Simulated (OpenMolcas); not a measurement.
# Pt⁵⁺ among point charges: CASSCF and CASPT2 levels and susceptibility

How does a field of 6 point charges split the states of Pt⁵⁺, and what χT follows?

The numbers are computed with OpenMolcas 26.06 (state-averaged CASSCF and CASPT2, spin-orbit coupling by RASSI with atomic mean-field integrals), except any that are marked as measured or tabulated.

## 1. The system

| Property | Result |
| --- | --- |
| Species | Pt⁵⁺ (platinum, Z = 78, 73 electrons) |
| Basis | ANO-RCC-VTZP [8s7p5d3f1g], 84 functions |
| Scalar Hamiltonian | DKH2, point nucleus |
| Inactive shells | 1s 2s 2p 3s 3p 3d 4s 4p 4d 4f 5s 5p |
| Active space | 5 electrons in 5 orbitals (5d) |
| Some configurations of this space | 5d5 |
| Orbitals | optimised for each spin and parity, averaged over all roots |

The outer shells:

5d5
```
5d [↑ ][↑ ][↑ ][↑ ][↑ ]
```

The ion sits among 6 point charges of -0.85 e arranged as a trigonal prism (D3h), 1.94 Å from the ion, with a polar angle of 44.7° against the regular 49.1°.

The work runs as a chain of OpenMolcas steps in one folder; each step below is one input file. Labels, J, g values, rates, χT and fits are worked out afterwards by a script from the matrices that RASSI stores.

## 2. Basis and integrals

Input file a.inp:

```
&GATEWAY
Coord
1

Pt 0.0 0.0 0.0
Basis=ANO-RCC-VTZP
Group=NoSym
NoMove
AngMom=0.0 0.0 0.0
AMFI
XField
6 Angstrom 0
1.364128 0.000000 1.379403 -0.850000
-0.682064 1.181370 1.379403 -0.850000
-0.682064 -1.181370 1.379403 -0.850000
1.364128 0.000000 -1.379403 -0.850000
-0.682064 1.181370 -1.379403 -0.850000
-0.682064 -1.181370 -1.379403 -0.850000
&SEWARD
```

The run is started by

```bash
OMP_NUM_THREADS=1 MOLCAS_MEM=1689 MOLCAS_PROJECT=a pymolcas a.inp > a.log
```

Standard output:

```text
Basis set label: PT.ANO-RCC...8S7P5D3F1G.

      Electronic valence basis set:
      ------------------
      Associated Effective Charge  78.000000 au
      Associated Actual Charge     78.000000 au
      Nuclear Model: Point charge

      Shell  nPrim  nBasis  Cartesian Spherical Contaminant
         s      24       8        X
         p      21       7        X
         d      15       5                 X
         f      11       3                 X
         g       4       1                 X
                  Relativistic Douglas-Kroll-Hess integrals:
                    - DKH order of Hamiltonian: 2
                    - DKH order of Properties : 0
                  Atomic mean-field integrals
```

## 3. Reference wave functions, sextets, 1 root

Input file a.inp:

```
&RASSCF
FileOrb=start.orb
Symmetry=1
Spin=6
nActEl=5 0 0
Inactive=34
Ras2=5
CIRoot=1 1 1
SDav=1
CIMx=300
Iter=120 100
PrWF=0.3
OrbListing=Nothing
MaxOrb=0
>>> COPY $Project.JobIph JOB001
```

start.orb holds the contracted functions of the basis, ordered by shell, or the orbitals of the step before.

Standard output:

```text
Wave function specifications:
      -----------------------------

      Number of closed shell electrons          68
      Number of electrons in active shells       5
      Max number of holes in RAS1 space          0
      Max nr of electrons in RAS3 space          0
      Number of inactive orbitals               34
      Number of active orbitals                  5
      Number of secondary orbitals              45
      Spin quantum number                      2.5
      State symmetry                             1
Orbital specifications:
      -----------------------

      Symmetry species                           1
                                                 a
      Frozen orbitals                            0
      Inactive orbitals                         34
      Active orbitals                            5
      RAS1 orbitals                              0
      RAS2 orbitals                              5
      RAS3 orbitals                              0
      Secondary orbitals                        45
      Deleted orbitals                           0
      Number of basis functions                 84
      Number of CSFs                             1
      Number of root(s) required                 1
      Iter CI   SX   CI       RASSCF       Energy    max ROT     max BLB   max BLB  Level Ln srch  Step   QN
          iter iter root      energy       change     param      element    value   shift minimum  type update
 Nr of preliminary CI iterations:   1
      Total energies have been shifted. Add               -18000.00 au
        1   1   10    1  -396.59215523    0.00E+00   2.22E-01*  36  53 1  5.16E-01*  0.00   0.00    SX    NO
        2   1   10    1  -397.23402348   -6.42E-01* -3.43E-02   27  72 1  1.85E-01*  0.00   0.00    SX    NO
        3   1    9    1  -397.27434634   -4.03E-02*  1.27E-02   30  75 1 -1.05E-01*  0.00   0.00    SX    NO
        4   1    9    1  -397.28193313   -7.59E-03*  9.31E-03   27  72 1  6.15E-02*  0.00   0.00    SX    NO
        5   1    9    1  -397.28472488   -2.79E-03*  3.70E-03   30  75 1 -3.89E-02*  0.00   0.61    QN   YES
        6   1    7    1  -397.28656205   -1.84E-03*  9.46E-05   24  69 1 -1.13E-03*  0.00   1.03    QN   YES
        7   1    5    1  -397.28656349   -1.44E-06* -2.64E-05   37  42 1  2.79E-05   0.00   1.00    QN   YES
        8   1    4    1  -397.28656349   -2.23E-09  -8.72E-06   37  42 1  6.73E-06   0.00   1.28    QN   YES
      Convergence after  8 iterations
        9   1    4    1  -397.28656349   -1.31E-10  -8.72E-06   34  48 1 -4.94E-07   0.00   1.28    QN   YES
      Natural orbitals and occupation numbers for root  1
      sym 1:   1.000000   1.000000   1.000000   1.000000   1.000000
::    RASSCF root number  1 Total energy: -18397.28656349
```

## 4. Reference wave functions, quartets, 24 roots

Input file a.inp:

```
&RASSCF
FileOrb=start.orb
Symmetry=1
Spin=4
nActEl=5 0 0
Inactive=34
Ras2=5
CIRoot=24 24 1
SDav=24
CIMx=300
Iter=120 100
PrWF=0.3
OrbListing=Nothing
MaxOrb=0
>>> COPY $Project.JobIph JOB002
```

Standard output, cut to the lines that bear on the results:

```text
[...]
      Number of active orbitals                  5
[...]
      Spin quantum number                      1.5
[...]
      Active orbitals                            5
[...]
      Number of CSFs                            24
      Number of root(s) required                24
[...]
      Convergence after  7 iterations
[...]
      Natural orbitals and occupation numbers for root  1
      sym 1:   1.261891   0.738109   1.000000   0.738112   1.261888
      Natural orbitals and occupation numbers for root  2
      sym 1:   1.261958   0.738047   1.000000   0.738042   1.261953
      Natural orbitals and occupation numbers for root  3
      sym 1:   1.183954   0.816046   0.991875   0.437849   1.570276
::    RASSCF root number  1 Total energy: -18397.15673255
::    RASSCF root number  2 Total energy: -18397.15671336
::    RASSCF root number  3 Total energy: -18397.15658935
[...]
::    RASSCF root number 21 Total energy: -18397.05212816
::    RASSCF root number 22 Total energy: -18397.05212815
::    RASSCF root number 23 Total energy: -18397.05167990
::    RASSCF root number 24 Total energy: -18397.05167266
```

## 5. Reference wave functions, doublets, 75 roots

Input file a.inp:

```
&RASSCF
FileOrb=start.orb
Symmetry=1
Spin=2
nActEl=5 0 0
Inactive=34
Ras2=5
CIRoot=75 75 1
SDav=75
CIMx=300
Iter=120 100
PrWF=0.3
OrbListing=Nothing
MaxOrb=0
>>> COPY $Project.JobIph JOB003
```

Standard output, cut to the lines that bear on the results:

```text
[...]
      Number of active orbitals                  5
[...]
      Spin quantum number                      0.5
[...]
      Active orbitals                            5
[...]
      Number of CSFs                            75
      Number of root(s) required                75
[...]
      Convergence after  7 iterations
[...]
      Natural orbitals and occupation numbers for root  1
      sym 1:   1.525458   0.482838   0.482946   1.521796   0.986962
      Natural orbitals and occupation numbers for root  2
      sym 1:   0.482946   0.986962   0.482838   1.521796   1.525459
      Natural orbitals and occupation numbers for root  3
      sym 1:   1.183353   0.703643   0.703643   1.226009   1.183352
::    RASSCF root number  1 Total energy: -18397.09856041
::    RASSCF root number  2 Total energy: -18397.09856041
::    RASSCF root number  3 Total energy: -18397.09602714
[...]
::    RASSCF root number 27 Total energy: -18397.05815230
::    RASSCF root number 28 Total energy: -18397.05103976
::    RASSCF root number 29 Total energy: -18397.05103760
::    RASSCF root number 30 Total energy: -18397.05072592
```

## 6. State interaction with spin-orbit coupling

Input file a.inp:

```
&RASSI
NrOfJobIphs=3 1 24 75
1
1 2 3 4 5 6 7 8 9 10 11 12 13 14 15 16 17 18 19 20 21 22 23 24
1 2 3 4 5 6 7 8 9 10 11 12 13 14 15 16 17 18 19 20 21 22 23 24 25 26 27
28 29 30 31 32 33 34 35 36 37 38 39 40 41 42 43 44 45 46 47 48 49 50 51
52 53 54 55 56 57 58 59 60 61 62 63 64 65 66 67 68 69 70 71 72 73 74 75
IphNames
JOB001
JOB002
JOB003
EJob
SpinOrbit
DIPRint=1.0
SOCoupling=1000.0
Subsets=2
Property=9
'ANGMOM' 1 'ANGMOM' 2 'ANGMOM' 3 'MLTPL  1' 1 'MLTPL  1' 2 'MLTPL  1' 3
'AMFI' 1 'AMFI' 2 'AMFI' 3
SOProperty=3
'ANGMOM' 1 'ANGMOM' 2 'ANGMOM' 3
```

The run is started by

```bash
OMP_NUM_THREADS=1 MOLCAS_MEM=1689 MOLCAS_PROJECT=a pymolcas a.inp > a.log
```

Standard output, cut to the lines that bear on the results:

```text
SPIN-FREE ENERGIES:
  (Shifted by EMIN (a.u.) =     -18397.2865634941)
 SF State       Relative EMIN(au)   Rel lowest level(eV)    D:o, cm**(-1)      L_eff
     1             0.0000000000        0.0000000000              0.0000         0.0
     2             0.1298309419        3.5328799064          28494.5981         3.9
     3             0.1298501315        3.5334020828          28498.8097         3.9
     4             0.1299741465        3.5367767034          28526.0279         3.5
     5             0.1299741493        3.5367767798          28526.0285         3.5
     6             0.1338428233        3.6420487616          29375.1043         3.9
     7             0.1338428240        3.6420487809          29375.1045         3.9
     8             0.1354984669        3.6871011177          29738.4761         4.0
     9             0.1382780917        3.7627385631          30348.5332         4.0
    10             0.1382780917        3.7627385631          30348.5332         4.0
[...]
Eigenvalues of complex Hamiltonian:
   -----------------------------------
  (Shifted by EMIN (a.u.) =     -18397.2865634941)
 SO State       Relative EMIN(au)   Rel lowest level(eV)    D:o, cm**(-1)     J-value
     1            -0.0245194671        0.0000000000              0.0000         1.2
     2            -0.0245194671        0.0000000000              0.0000         1.2
     3            -0.0229532432        0.0426191241            343.7464         2.1
     4            -0.0229532432        0.0426191241            343.7464         2.1
     5            -0.0225127841        0.0546046271            440.4160         2.5
     6            -0.0225127841        0.0546046271            440.4160         2.5
     7             0.0642629757        2.4158933424          19485.4939         1.3
     8             0.0642629757        2.4158933424          19485.4939         1.3
     9             0.0824991739        2.9121255771          23487.8768         2.5
    10             0.0824991739        2.9121255771          23487.8768         2.5
    11             0.0836620732        2.9437696779          23743.1037         2.1
[...]
```

These steps: 27 s of run time, 1 thread, shared host.

States without spin-orbit coupling:

| state | degeneracy | E (cm-1) | free-ion L (%) |
| --- | --- | --- | --- |
| 6A1 | 1 | 0 | S (100) |
| 4A2 | 1 | 28495 | G (93) |
| 4A1 | 1 | 28499 | G (93) |
| 4E | 2 | 28526 | G (76) |
| 4E | 2 | 29375 | G (95) |
| 4A1 | 1 | 29738 | G (100) |
| 4E | 2 | 30349 | G (100) |
| 4E | 2 | 33545 | D (40) |
| 4E | 2 | 35295 | D (93) |
| 4A2 | 1 | 35511 | P (100) |
| 4A1 | 1 | 37580 | D (100) |
| 4E | 2 | 38523 | P (47) |
| 2E | 2 | 41262 | I (83) |
| 2A2 | 1 | 41818 | I (90) |
| 2A1 | 1 | 41821 | I (90) |
| 2E | 2 | 41924 | I (94) |
| 2A1 | 1 | 42190 | I (96) |
| 2E | 2 | 42925 | I (98) |
| 2E | 2 | 43171 | I (99) |
| doublet | 2 | 43475 | I (100) |
| 2E | 2 | 47211 | D (58) |
| 2A1 | 1 | 47406 | F (60) |
| 2A2 | 1 | 47411 | F (60) |
| 2E | 2 | 47592 | D (64) |

With spin-orbit coupling:

```csv
E (cm-1),Degeneracy,Label,2S+1,g
0.0,2,E1/2,6,0.00 0.00 9.61
343.7,2,E3/2,6,0.00 0.00 5.80
440.4,2,E1/2,6,1.93 5.81 5.81
19485,2,E1/2,4,0.00 0.00 5.86
23488,2,E1/2,4,0.88 2.73 2.73
23743,2,E3/2,4,0.00 0.00 3.21
26476,2,E1/2,4,0.00 0.00 8.34
27279,2,E3/2,4,0.00 0.00 3.22
27889,2,E1/2,4,0.00 0.00 5.51
28282,2,E3/2,4,0.00 0.00 11.60
29060,2,E1/2,4,0.01 0.01 9.14
29452,2,E1/2,4,1.83 4.00 4.00
29609,2,E1/2,4,0.01 0.01 6.41
29728,2,E3/2,4,0.00 0.00 3.61
30206,2,E1/2,4,1.09 5.12 5.12
30386,2,E3/2,4,0.00 0.00 4.31
30913,2,E1/2,4,0.00 0.00 13.43
31354,2,E1/2,4,0.30 0.30 0.93
31363,2,E3/2,4,0.00 0.00 3.00
31737,2,E1/2,4,0.64 3.07 3.07
31762,2,E1/2,4,0.01 0.01 6.00
31932,2,E3/2,4,0.00 0.00 9.88
32258,2,E1/2,4,0.02 0.02 4.02
32438,2,E1/2,4,0.03 0.03 6.73
```

The table of states holds 24 of 65 computed; the rest, higher up, is left out. Labels of spin-orbit levels are those of the rotation subgroup (D3 for D3h). Principal g values are given for doublets only; a zero marks a field direction without first-order Zeeman splitting.

Powder χT (cm³ K/mol): 2.90 at 2 K, 2.91 at 5 K, 2.94 at 10 K, 2.98 at 20 K, 3.12 at 50 K, 3.35 at 100 K, 3.55 at 150 K, 3.69 at 200 K, 3.80 at 250 K, 3.87 at 300 K.

Orbitals of the lowest block (energies include the constant potential of the surroundings):

| shell | space | energy (hartree) | mean occupation | ⟨r²⟩ (bohr²) |
| --- | --- | --- | --- | --- |
| 1s | inactive | -2891.3840 | 2.000 | 0.000375 |
| 2s | inactive | -514.7911 | 2.000 | 0.00612 |
| 2p | inactive | -448.5570 | 6.000 | 0.00512 |
| 3s | inactive | -124.2787 | 2.000 | 0.0398 |
| 3p | inactive | -104.5303 | 6.000 | 0.0407 |
| 3d | inactive | -82.0239 | 10.000 | 0.0340 |
| 4s | inactive | -28.9141 | 2.000 | 0.195 |
| 4p | inactive | -22.2850 | 6.000 | 0.220 |
| 4d | inactive | -13.8542 | 10.000 | 0.253 |
| 4f | inactive | -4.4942 | 14.000 | 0.315 |
| 5s | inactive | -5.4814 | 2.000 | 1.02 |
| 5p | inactive | -3.5775 | 6.000 | 1.31 |
| 5d | RAS2 |  | 5.000 | 2.17 |

(Continued in part 2 of 2.)

Time and hardware: of two timed runs behind this, the shorter took 27 s of wall time and the longer 56 s, on one thread (processor not recorded).
